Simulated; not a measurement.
# DyZr2Se: from a guess to a relaxed structure

Where does this trial cell of DyZr2Se go when cell and atoms are let free?

Computed with an electronic-structure code (DFT PBE, scalar-relativistic, plane waves, PAW; 4f electrons in the core of a trivalent norm-conserving potential, unless a step's input says otherwise).

## Step 1: The system as given

Symmetry: P-4m2, No. 115, tetragonal system. The conventional cell has a = 4.279 Å, b = 4.279 Å, c = 6.019 Å, α = 90.00°, β = 90.00°, γ = 90.00°. Around Dy (site symmetry -4m2) lie 4 Zr at 2.60 Å. Around Zr (site symmetry 2mm) lie 2 Dy at 2.60 Å and 2 Se at 2.63 Å. Se (site symmetry -4m2) has 4 Zr at 2.63 Å as nearest neighbours.

Coordinates:

```
Dy Zr Se
1.0
     4.27860    0.00000    0.00000
     0.00000    4.27860    0.00000
     0.00000    0.00000    6.01917
Dy Zr Se
1 2 1
Direct
  0.50000 0.50000 0.50000
  0.00000 0.50000 0.25545
  0.50000 0.00000 0.74455
  0.00000 0.00000 0.00000
```

Recipe of the guess: species swapped into a database cell of MgCdTe2 (P-4m2, No. 115), with Dy on the Mg sites, Se on the Cd sites and Zr on the Te sites. The dimensions are guesses.

## Step 2: Probe: one point on a coarse mesh

File input.yaml:

```yaml
crystal:
  lattice:
    - [4.27860483, 0.0, 0.0]
    - [0.0, 4.27860483, 0.0]
    - [0.0, 0.0, 6.0191706]
  atoms:
    - { symbol: Dy, position: [0.5, 0.5, 0.5] }
    - { symbol: Zr, position: [0.0, 0.5, 0.25544965] }
    - { symbol: Zr, position: [0.5, 0.0, 0.74455035] }
    - { symbol: Se, position: [0.0, 0.0, 0.0] }
basis:
  ecutwfc: 630
kpoints:
  mp_grid: { grid: [4, 4, 4] }
hamiltonian:
  xc: pbe
  pseudopotentials:
    kind: paw
    paw: { Dy: "pseudopotentials/pbe/nc/lanthanide_3plus/Dy.nc.paw" }
scf:
  occupations: { method: gaussian, width: 0.1 }
  lower_state_search: "off"
output:
  forces: true
  stress: true
  eigenvalues: true
```

Command:

```bash
> dft run input.yaml --threads 1 --pin off --max-ram 2560MiB --backend cpu --events-out ev --progress --plain --runs-dir out
```

The program printed, shortened:

```text
[...]
SCF converged after 11 iterations
Free energy (F): -15014.063222 eV
[...]
E sigma→0 (E₀):  -15014.049071 eV
Entropy (-TS):   -0.028302 eV (-7.076 meV/atom)
Fermi energy:    10.275743 eV
[...]
--- Forces (eV/Å), atoms counted from 1 ---
  atom   1  Dy     0.00000000    -0.00000000    -0.00000000
  atom   2  Zr    -0.00000000     0.00000000    -1.14925985
  atom   3  Zr    -0.00000000     0.00000000     1.14925985
  atom   4  Se    -0.00000000    -0.00000000     0.00000000
[...]
--- Stress (GPa, compression-positive) ---
        4.958544       0.000000       0.000000
        0.000000       4.958544      -0.000000
        0.000000      -0.000000       6.615705
  P = ⅓ Tr σ = 5.5109 GPa (55.109 kbar)
--- Band table (eV; the first three rows and the last of 18) ---
[...]
```

Run time: 18 s. Hardware: 1 thread of Intel Xeon Platinum 8259CL at 2.50GHz (Skylake/Cascade Lake), shared host; peak memory 0.44 GiB.

Read-out: pressure 5.5 GPa, largest force 1.15 eV/Å, gap on this mesh none (metal). A cheap, loose relaxation comes first.

## Step 3: A loose first relaxation

input.yaml: that of step 2 with these lines changed.

```diff
@@ -26 +26,6 @@
   eigenvalues: true
+relax:
+  adjacent_minimum: "off"
+  f_tol: 0.04
+  max_steps: 70
+  cell: { stress_tol: 0.4 }
```

Command:

```bash
> dft run input.yaml --threads 1 --pin off --max-ram 2560MiB --backend cpu --events-out ev --progress --plain --runs-dir out
```

The program printed:

```text
Warning: RAYON_NUM_THREADS=1 ignored (pool sized by the plan → 1); use --threads N
Dy: read from a norm-conserving record beside PAW files; such a site has no one-centre terms, and under a hybrid no exact exchange with its core (scaled_semilocal), whatever hamiltonian.pseudopotentials.frozen_core_exchange says
Engine: dft, x86_64-unknown-linux-gnu
Pseudopotentials: kind: paw
Pseudopotential: Dy, nc, valence charge 11, recommended cutoff 625.861884 eV (normal), <dir>
Pseudopotential: Zr, paw, valence charge 12, recommended cutoff 420 eV (normal), Zr.paw
Pseudopotential: Se, paw, valence charge 16, recommended cutoff 420 eV (normal), Se.paw
Functional definition: PBE
  parameter kappa = 0.804
  parameter beta = 0.06672455060314922
  exchange = pbe_x(kappa = kappa, mu = beta*pi^2/3)
  correlation = pbe_c(beta = beta)
Crystal: 4 atoms, lattice volume = 110.190 Å³
Basis set: ecut = 630 eV, 3961 PW (Γ), exchange–correlation on 72×72×100 points (8 copies of the dense FFT grid, shifted against one another)
Bands: 31, of which v1, the nominal top of the filled ones, is band 26 counted from 1 (25 counted from 0)
Symmetry: 8 space group operations
Space group: P-4m2 (ITA 115), of the structure as read, at distance tolerance 4.8e-5 Å
k-points: 18 of 64 (time reversal used)
Non-local potential: Dy, projectors of the file, l = 0: 2, l = 1: 2, l = 2: 2, l = 3: 1
Non-local potential: Zr, projectors of the file, l = 0: 3, l = 1: 2, l = 2: 2, l = 3: 2
Non-local potential: Se, projectors of the file, l = 0: 2, l = 1: 2, l = 2: 3, l = 3: 1
PAW form: soft (Blöchl's): semilocal exchange-correlation on the pseudo side does not see the compensation charge
PAW one-centre angular grid: Zr, 590 points (default); XC on 64 Gauss nodes
PAW one-centre angular grid: Se, 590 points (default); XC on 64 Gauss nodes
Initial density: superposition of atomic densities (chi_scale 0.1, normalization cell, long waves kept (reshape's long-wave potential 0.05 eV rms))
Initial wavefunctions: pseudopotential atomic-orbital guess
Functional: x = pbe(κ = 0.804, μ = 0.2195149727645171), c = pbe(β = 0.06672455060314922)
SCF iter   1: F=—  HF=-15025.303610 eV  |F-HF|=—  |Δ(HF+E_count)|=         —  Δρ=1.22e-1  dr2=8.10e1  ethr=3.10e-3  ⟨swp⟩=6.5  Hψ=2421  notcnv=0
preconditioner: auto → Kerker (q_TF=auto, 2.400 Å⁻¹)  [metal: Δε(μ)=0.031 eV  Ē_g=3.455 eV  σ=0.100 eV  W_gap=0.17  n_scr=28 (ndim 8)  ℏωp=14.6 eV  f_vac=0.000  D(μ)=4.95/eV (n_scr^D=36)]
SCF iter   2: F=—  HF=-15016.632119 eV  |F-HF|=—  |Δ(HF+E_count)|=    8.67e0  Δρ=4.65e-2  dr2=1.11e1  ethr=3.10e-3  ⟨swp⟩=4.5  Hψ=1499  notcnv=0  defer=7
SCF iter   3: F=—  HF=-15014.645276 eV  |F-HF|=—  |Δ(HF+E_count)|=    1.99e0  Δρ=2.08e-2  dr2=2.57e0  ethr=3.10e-3  ⟨swp⟩=3.8  Hψ=1325  notcnv=0  defer=7
SCF iter   4: F=—  HF=-15014.126926 eV  |F-HF|=—  |Δ(HF+E_count)|=   5.18e-1  Δρ=7.98e-3  dr2=2.86e-1  ethr=3.10e-3  ⟨swp⟩=3.4  Hψ=1004  notcnv=0  defer=11
SCF iter   5: F=—  HF=-15014.069180 eV  |F-HF|=—  |Δ(HF+E_count)|=   5.77e-2  Δρ=2.89e-3  dr2=1.79e-2  ethr=5.61e-4  ⟨swp⟩=3.3  Hψ=959  notcnv=0  defer=10
SCF iter   6: F=—  HF=-15014.063676 eV  |F-HF|=—  |Δ(HF+E_count)|=   5.50e-3  Δρ=1.20e-3  dr2=2.61e-3  ethr=3.50e-5  ⟨swp⟩=2.7  Hψ=1164  notcnv=0  defer=9
SCF iter   7: F=—  HF=-15014.063206 eV  |F-HF|=—  |Δ(HF+E_count)|=   4.69e-4  Δρ=3.88e-4  dr2=2.94e-4  ethr=5.12e-6  ⟨swp⟩=2.8  Hψ=1056  notcnv=0  defer=9
SCF iter   8: F=—  HF=-15014.063233 eV  |F-HF|=—  |Δ(HF+E_count)|=   2.63e-5  Δρ=1.12e-4  dr2=2.77e-5  ethr=5.77e-7  ⟨swp⟩=2.1  Hψ=707  notcnv=0  defer=9
SCF iter   9: F=—  HF=-15014.063222 eV  |F-HF|=—  |Δ(HF+E_count)|=   1.05e-5  Δρ=3.28e-5  dr2=2.13e-6  ethr=5.44e-8  ⟨swp⟩=2.9  Hψ=841  notcnv=0  defer=9
SCF iter  10: F=—  HF=-15014.063222 eV  |F-HF|=—  |Δ(HF+E_count)|=   4.76e-8  Δρ=9.59e-6  dr2=2.03e-7  ethr=4.18e-9  ⟨swp⟩=2.8  Hψ=1055  notcnv=0  defer=9
SCF iter  11: F=-15014.063222 eV  HF=-15014.063222 eV  |F-HF|=4.68e-9  |Δ(HF+E_count)|=   1.35e-8  Δρ=2.59e-6  dr2=1.21e-8  ethr=1.96e-10  ⟨swp⟩=12.5  Hψ=3115  notcnv=0
SCF 1 converged in 11 iterations: F = -15014.063222 eV  dr2 = 1.21e-8
relax step   1: F+E_penalty+E_count = -15014.06322219 eV  Δ(F+E_penalty+E_count) = +0.000e0 eV  max|allowed force component| = 1.149e0 eV/Å  Δτ_max = 0.0000 Å  P = +5.511 GPa  Ω = 110.190 Å³  (11 SCF iters, dr2 threshold 1.00e-7 eV, accepted)
[... from here on, the SCF cycles and remarks between the steps are left out ...]
relax step   2: F+E_penalty+E_count = -15014.62446978 eV  Δ(F+E_penalty+E_count) = -5.612e-1 eV  max|allowed force component| = 7.528e-1 eV/Å  Δτ_max = 0.1704 Å  P = +0.945 GPa  Ω = 121.685 Å³  energy of the carried Pulay correction = -1.837e-3 eV  (9 SCF iters, dr2 threshold 4.00e-7 eV, accepted)
relax step   3: F+E_penalty+E_count = -15014.97172220 eV  Δ(F+E_penalty+E_count) = -3.473e-1 eV  max|allowed force component| = 3.889e-1 eV/Å  Δτ_max = 0.1950 Å  P = +2.705 GPa  Ω = 124.290 Å³  energy of the carried Pulay correction = -2.228e-3 eV  (9 SCF iters, dr2 threshold 4.00e-7 eV, accepted)
relax step   4: F+E_penalty+E_count = -15015.24631428 eV  Δ(F+E_penalty+E_count) = -2.746e-1 eV  max|allowed force component| = 2.903e-1 eV/Å  Δτ_max = 0.1397 Å  P = +2.589 GPa  Ω = 131.009 Å³  energy of the carried Pulay correction = -3.198e-3 eV  (9 SCF iters, dr2 threshold 4.00e-7 eV, accepted)
relax step   5: F+E_penalty+E_count = -15015.37117904 eV  Δ(F+E_penalty+E_count) = -1.249e-1 eV  max|allowed force component| = 4.529e-1 eV/Å  Δτ_max = 0.1753 Å  P = +1.156 GPa  Ω = 142.162 Å³  energy of the carried Pulay correction = -4.697e-3 eV  (10 SCF iters, dr2 threshold 4.00e-7 eV, accepted)
relax step   6: F+E_penalty+E_count = -15015.40068143 eV  Δ(F+E_penalty+E_count) = -2.950e-2 eV  max|allowed force component| = 2.165e-1 eV/Å  Δτ_max = 0.0650 Å  P = -0.679 GPa  Ω = 144.441 Å³  energy of the carried Pulay correction = -4.987e-3 eV  (8 SCF iters, dr2 threshold 4.00e-7 eV, accepted)
relax step   7: F+E_penalty+E_count = -15015.41054052 eV  Δ(F+E_penalty+E_count) = -9.859e-3 eV  max|allowed force component| = 1.297e-1 eV/Å  Δτ_max = 0.0277 Å  P = -0.657 GPa  Ω = 144.997 Å³  energy of the carried Pulay correction = -5.057e-3 eV  (7 SCF iters, dr2 threshold 4.00e-7 eV, accepted)
relax step   8: F+E_penalty+E_count = -15015.46804875 eV  Δ(F+E_penalty+E_count) = -5.751e-2 eV  max|allowed force component| = 1.969e-1 eV/Å  Δτ_max = 0.0736 Å  P = +0.034 GPa  Ω = 143.529 Å³  energy of the carried Pulay correction = -4.872e-3 eV  (8 SCF iters, dr2 threshold 4.00e-7 eV, accepted)
relax step   9: F+E_penalty+E_count = -15015.61638148 eV  Δ(F+E_penalty+E_count) = -1.483e-1 eV  max|allowed force component| = 4.352e-1 eV/Å  Δτ_max = 0.0843 Å  P = -0.408 GPa  Ω = 144.083 Å³  energy of the carried Pulay correction = -4.942e-3 eV  (8 SCF iters, dr2 threshold 4.00e-7 eV, accepted)
relax step  10: F+E_penalty+E_count = -15015.86668515 eV  Δ(F+E_penalty+E_count) = -2.503e-1 eV  max|allowed force component| = 6.988e-1 eV/Å  Δτ_max = 0.0923 Å  P = -0.955 GPa  Ω = 143.322 Å³  energy of the carried Pulay correction = -4.845e-3 eV  (8 SCF iters, dr2 threshold 4.00e-7 eV, accepted)
relax step  11: F+E_penalty+E_count = -15016.20952726 eV  Δ(F+E_penalty+E_count) = -3.428e-1 eV  max|allowed force component| = 8.514e-1 eV/Å  Δτ_max = 0.1010 Å  P = -1.554 GPa  Ω = 141.324 Å³  energy of the carried Pulay correction = -4.589e-3 eV  (8 SCF iters, dr2 threshold 4.00e-7 eV, accepted)
relax step  12: F+E_penalty+E_count = -15016.58967532 eV  Δ(F+E_penalty+E_count) = -3.801e-1 eV  max|allowed force component| = 9.271e-1 eV/Å  Δτ_max = 0.0966 Å  P = -2.046 GPa  Ω = 137.940 Å³  energy of the carried Pulay correction = -4.145e-3 eV  (7 SCF iters, dr2 threshold 4.00e-7 eV, accepted)
relax step  13: F+E_penalty+E_count = -15017.00363569 eV  Δ(F+E_penalty+E_count) = -4.140e-1 eV  max|allowed force component| = 9.662e-1 eV/Å  Δτ_max = 0.0883 Å  P = -2.478 GPa  Ω = 133.484 Å³  energy of the carried Pulay correction = -3.543e-3 eV  (7 SCF iters, dr2 threshold 4.00e-7 eV, accepted)
relax step  14: F+E_penalty+E_count = -15017.40304378 eV  Δ(F+E_penalty+E_count) = -3.994e-1 eV  max|allowed force component| = 8.117e-1 eV/Å  Δτ_max = 0.0803 Å  P = -2.690 GPa  Ω = 128.182 Å³  energy of the carried Pulay correction = -2.797e-3 eV  (7 SCF iters, dr2 threshold 4.00e-7 eV, accepted)
relax step  15: F+E_penalty+E_count = -15017.75785113 eV  Δ(F+E_penalty+E_count) = -3.548e-1 eV  max|allowed force component| = 5.861e-1 eV/Å  Δτ_max = 0.0747 Å  P = -1.505 GPa  Ω = 120.689 Å³  energy of the carried Pulay correction = -1.685e-3 eV  (8 SCF iters, dr2 threshold 4.00e-7 eV, accepted)
relax step  16: F+E_penalty+E_count = -15018.05005906 eV  Δ(F+E_penalty+E_count) = -2.922e-1 eV  max|allowed force component| = 4.081e-1 eV/Å  Δτ_max = 0.0773 Å  P = -0.931 GPa  Ω = 114.328 Å³  energy of the carried Pulay correction = -6.828e-4 eV  (8 SCF iters, dr2 threshold 4.00e-7 eV, accepted)
relax step  17: F+E_penalty+E_count = -15018.27817628 eV  Δ(F+E_penalty+E_count) = -2.281e-1 eV  max|allowed force component| = 1.749e-1 eV/Å  Δτ_max = 0.0691 Å  P = +0.055 GPa  Ω = 107.929 Å³  energy of the carried Pulay correction = +3.840e-4 eV  (8 SCF iters, dr2 threshold 4.00e-7 eV, accepted)
relax step  18: F+E_penalty+E_count = -15018.42862595 eV  Δ(F+E_penalty+E_count) = -1.504e-1 eV  max|allowed force component| = 7.416e-2 eV/Å  Δτ_max = 0.0225 Å  P = -0.344 GPa  Ω = 103.743 Å³  energy of the carried Pulay correction = +1.116e-3 eV  (7 SCF iters, dr2 threshold 4.00e-7 eV, accepted)
relax step  19: F+E_penalty+E_count = -15018.44349322 eV  Δ(F+E_penalty+E_count) = -1.487e-2 eV  max|allowed force component| = 3.372e-2 eV/Å  Δτ_max = 0.0181 Å  P = -0.267 GPa  Ω = 102.776 Å³  energy of the carried Pulay correction = +1.290e-3 eV  (6 SCF iters, dr2 threshold 4.00e-7 eV, accepted)
relax step  20: F+E_penalty+E_count = -15018.44694609 eV  Δ(F+E_penalty+E_count) = -3.453e-3 eV  max|allowed force component| = 2.728e-3 eV/Å  Δτ_max = 0.0150 Å  P = +0.272 GPa  Ω = 100.814 Å³  energy of the carried Pulay correction = +1.646e-3 eV  (7 SCF iters, dr2 threshold 4.00e-7 eV, accepted)
relax step  21: F+E_penalty+E_count = -15018.44909134 eV  Δ(F+E_penalty+E_count) = -2.145e-3 eV  max|allowed force component| = 3.872e-3 eV/Å  Δτ_max = 0.0005 Å  P = -0.075 GPa  Ω = 101.802 Å³  energy of the carried Pulay correction = +1.466e-3 eV  (6 SCF iters, dr2 threshold 4.00e-7 eV, accepted)
relax step  22: F+E_penalty+E_count = -15018.55370025 eV  Δ(F+E_penalty+E_count) = -1.046e-1 eV  max|allowed force component| = 3.879e-3 eV/Å  Δτ_max = 0.0000 Å  P = +0.830 GPa  Ω = 101.802 Å³  stress off target by 1.29e0 GPa  SCF on the basis re-selected at this cell (its energy is not comparable with the rows above)  (7 SCF iters)
relax step  23: F+E_penalty+E_count = -15018.55788956 eV  Δ(F+E_penalty+E_count) = -4.189e-3 eV  max|allowed force component| = 4.996e-4 eV/Å  Δτ_max = 0.0022 Å  P = -0.345 GPa  Ω = 102.962 Å³  energy of the carried Pulay correction = -2.300e-4 eV  (6 SCF iters, dr2 threshold 4.00e-7 eV, accepted)
relax step  24: F+E_penalty+E_count = -15018.55865684 eV  Δ(F+E_penalty+E_count) = -7.673e-4 eV  max|allowed force component| = 4.026e-5 eV/Å  Δτ_max = 0.0002 Å  P = +0.076 GPa  Ω = 102.464 Å³  energy of the carried Pulay correction = -1.299e-4 eV  (6 SCF iters, dr2 threshold 4.00e-7 eV, accepted)
relax step  25: F+E_penalty+E_count = -15018.55880918 eV  Δ(F+E_penalty+E_count) = -1.523e-4 eV  max|allowed force component| = 4.008e-5 eV/Å  Δτ_max = 0.0000 Å  P = +0.079 GPa  Ω = 102.464 Å³  stress off target by 1.07e-1 GPa  SCF on the basis re-selected at this cell (its energy is not comparable with the rows above)  (6 SCF iters)
basis re-selected at this cell: Δ(F+E_penalty+E_count) = -1.523e-4 eV, ΔP = +0.003 GPa vs the last step (what re-selecting the basis moved, of the pressure what is left beyond the Pulay correction that the steps carried, after the strain that the cell walked since its last selection, with what the two solves' SCF thresholds leave and, on support functions, any second-order correction that the steps lacked; it is no measure of the basis error at this ecutwfc). The dense FFT grid was sized anew with the basis: this SCF ran on 45×45×30 points, the steps before it on 45×45×32, so part of this shift can come from that change (see relax.cell in the input reference). This SCF's stress stands 1.07e-1 GPa from its target on what of the cell is left free (relax.cell.stress_tol is 4.00e-1 GPa) and its largest allowed force component is 4.01e-5 eV/Å (relax.f_tol is 4.00e-2 eV/Å): within both
SCF converged after 6 iterations
Free energy (F): -15018.558809 eV
Harris-Foulkes:  -15018.558809 eV  (|F-HF|=5.46e-12)
Internal energy: -15018.533455 eV  (E = F + TS)
E sigma→0 (E₀):  -15018.546132 eV
Entropy (-TS):   -0.025354 eV (-6.338 meV/atom)
Fermi energy:    11.608192 eV
--- Per-component energies (eV) ---
  E_band       = -703.356621
  E_kinetic    = 1073.431566
  E_local      = -4528.573601  (includes V_loc(G=0)·N_el)
  E_nonlocal   = -410.040186
  E_hartree    = 1892.332570
  E_xc         = -724.819134
  E_vxc        = -680.452077  (∫ρ·V_xc dr)
  E_paw        = -7819.846352  (= ΣΔE_a)
  E_vpaw       = 57.612645  (= ΣTr[D̂ρ^β])
  E_aug_tail   = -0.000080  (compensation charges beyond the density's cutoff)
  E_ewald      = -4501.018239
  E_smearing   = -0.025354  (= −TS)
  E_closure    = -0.000000  (closes the sum)
  Σ components = -15018.558809   (vs F -15018.558809, Δ=0.00e0)
--- Forces (eV/Å), atoms counted from 1 ---
  atom   1  Dy    -0.00000000    -0.00000000    -0.00000000
  atom   2  Zr     0.00000000     0.00000000     0.00004008
  atom   3  Zr    -0.00000000    -0.00000000    -0.00004008
  atom   4  Se    -0.00000000     0.00000000     0.00000000
  max |Σ_I F_I| component: 5.51e-21 eV/Å
--- Stress (GPa, compression-positive) ---
        0.106680       0.000000       0.000000
        0.000000       0.106680       0.000000
        0.000000       0.000000       0.022871
  P = ⅓ Tr σ = 0.0787 GPa (0.787 kbar)
--- Band table (eV; the first three rows and the last of 18) ---
  k-point 0: bands = ["-37.4223", "-37.4104", "-36.5860", "-36.5757", "-36.5757", "-36.5705", "-36.5556", "-35.3713", "-15.5685", "-15.5685", "-15.4334", "-15.4116", "-15.4116", "-15.4047", "-11.2404", "-11.2404", "-11.0010", "-2.3877", "7.5048", "8.1401", "8.1401", "9.6062", "9.7242", "9.7679", "10.3751", "11.7719", "11.7719", "12.8733", "13.6663", "13.6663", "14.3219"]
[... 3 lines left out ...]
--- Relaxed structure (23 steps of the walk, 23 accepted, 2 SCFs on fresh bases) ---
  F+E_penalty+E_count = -15018.55880918 eV   max|allowed force component| = 4.008e-5 eV/Å   (the final SCF, on the basis selected at the relaxed cell)
  cell:  # Å, volume = 102.4643 Å³
    - [5.29297797227346, 1.658429333850453e-33, 1.3106006325753678e-16]
    - [-6.038510694088717e-35, 5.29297797227346, 5.3283247664531544e-33]
    - [1.8437619526407762e-16, 7.495923801284236e-33, 3.6573993526075785]
  atoms:
    - { symbol: Dy, position: [0.5, 0.5, 0.5000000000000001] }
    - { symbol: Zr, position: [9.974607586198521e-18, 0.5, -3.4074464600403647e-6] }
    - { symbol: Zr, position: [0.49999999999999994, 1.730188581995883e-33, 1.0000034074464603] }
    - { symbol: Se, position: [-2.5901134071085934e-32, 7.18239260135852e-33, -5.763995046017844e-19] }
```

It took 6.1 min on 1 thread of Intel Xeon Platinum 8259CL at 2.50GHz (Skylake/Cascade Lake), shared host; peak memory 0.49 GiB.

Step by step:

```
step  energy from step 1 (eV/cell)  largest force component (eV/Å)  pressure (GPa)  volume (Å³)
   1                        0.0000                          1.1493            5.51       110.19
   2                       -0.5612                          0.7528            0.94       121.69
   3                       -0.9085                          0.3889            2.70       124.29
   4                       -1.1831                          0.2903            2.59       131.01
   5                       -1.3080                          0.4529            1.16       142.16
   6                       -1.3375                          0.2165           -0.68       144.44
   7                       -1.3473                          0.1297           -0.66       145.00
   8                       -1.4048                          0.1969            0.03       143.53
   9                       -1.5532                          0.4352           -0.41       144.08
  10                       -1.8035                          0.6988           -0.96       143.32
  11                       -2.1463                          0.8514           -1.55       141.32
  12                       -2.5265                          0.9271           -2.05       137.94
  13                       -2.9404                          0.9662           -2.48       133.48
  14                       -3.3398                          0.8117           -2.69       128.18
  15                       -3.6946                          0.5861           -1.51       120.69
  16                       -3.9868                          0.4081           -0.93       114.33
  17                       -4.2150                          0.1749            0.05       107.93
  18                       -4.3654                          0.0742           -0.34       103.74
  19                       -4.3803                          0.0337           -0.27       102.78
  20                       -4.3837                          0.0027            0.27       100.81
  21                       -4.3859                          0.0039           -0.07       101.80
  22                       -4.4905                          0.0039            0.83       101.80
  23                       -4.4947                          0.0005           -0.34       102.96
  24                       -4.4954                          0.0000            0.08       102.46
  25                       -4.4956                          0.0000            0.08       102.46
```

Step 1 is the start. Steps 22, 25 each repeat the geometry before them on a plane-wave basis chosen anew, so the energy can jump there without any move.

|  | before | after | change |
| --- | --- | --- | --- |
| a (Å) | 4.279 | 5.293 | +23.7 % |
| b (Å) | 4.279 | 5.293 | +23.7 % |
| c (Å) | 6.019 | 3.657 | -39.2 % |
| volume (Å³/atom) | 27.55 | 25.62 | -7.0 % |
| shortest distance (Å) | 2.597 | 2.646 | +1.9 % |
| space group (0.01 Å) | P-4m2 | P4/mmm | changed |

[end of part 1 of 2]
